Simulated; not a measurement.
Write the native input for the program that does the following.

| Property | Result |
| --- | --- |
| Task | single point |
| Functional | PBE |
| Potentials or basis | built-in PAW |
| Cutoff | 420 eV (not typed: the program's choice for these potentials) |
| k mesh | 10 × 10 × 10 |
| Occupations | fermi-dirac, width 0.05 eV |
| Spin | no spin polarisation |

The system is TiNF.

```
Ti F N
1.0
    -1.95182    1.95182    5.00372
     1.95182   -1.95182    5.00372
     1.95182    1.95182   -5.00372
Ti F N
2 2 2
Direct
  0.34900 0.34066 0.98426
  0.09791 0.59833 0.49762
  0.60987 0.62495 0.00997
  0.35569 0.86176 0.49725
  0.92474 0.41573 0.50979
  0.16553 0.16063 0.00436
```

The cell comes from a database or a generator and needn't be the stable form of this composition.

The cell isn't the ideal one: atoms moved at random, drawn with an rms of 0.05 Å.

The input as run:

input.yaml

```yaml
crystal:
  lattice:
    - [-1.951819, 1.951819, 5.003718]
    - [1.951819, -1.951819, 5.003718]
    - [1.951819, 1.951819, -5.003718]
  atoms:
    - { symbol: Ti, position: [0.348997, 0.340661, -0.015738] }
    - { symbol: Ti, position: [0.09791, 0.598334, 0.497621] }
    - { symbol: F, position: [0.609874, 0.624948, 0.00997] }
    - { symbol: F, position: [0.355694, 0.861764, 0.497248] }
    - { symbol: "N", position: [0.924737, 0.415732, 0.509786] }
    - { symbol: "N", position: [0.165529, 0.16063, 0.004364] }
hamiltonian:
  xc: pbe
  pseudopotentials: { kind: paw }
kpoints:
  mp_grid: { grid: [10, 10, 10] }
scf:
  occupations: { method: fermi_dirac, width: 0.05 }
output:
  forces: true
  stress: true
  eigenvalues: true
```

Potentials or basis: built-in PAW.

The run is started by

```console
$ dft run input.yaml --threads 2 --pin off --max-ram 5120MiB --backend cpu --events-out ev --progress --plain --runs-dir out
```

It gave:

```json
{
 "Pressure": "-3.0 GPa",
 "Largest force": "2.027 eV/Å",
 "Band gap on the k mesh": "1.39 eV, indirect (least direct gap 1.60 eV)"
}
```

Caveat: the pressure holds a Pulay correction of +0.5 GPa for the finite cutoff.

Wall time 15 s on 2 threads of AMD EPYC 9B45 (Zen 5), with other jobs on the host, peak memory 1.1 GiB.
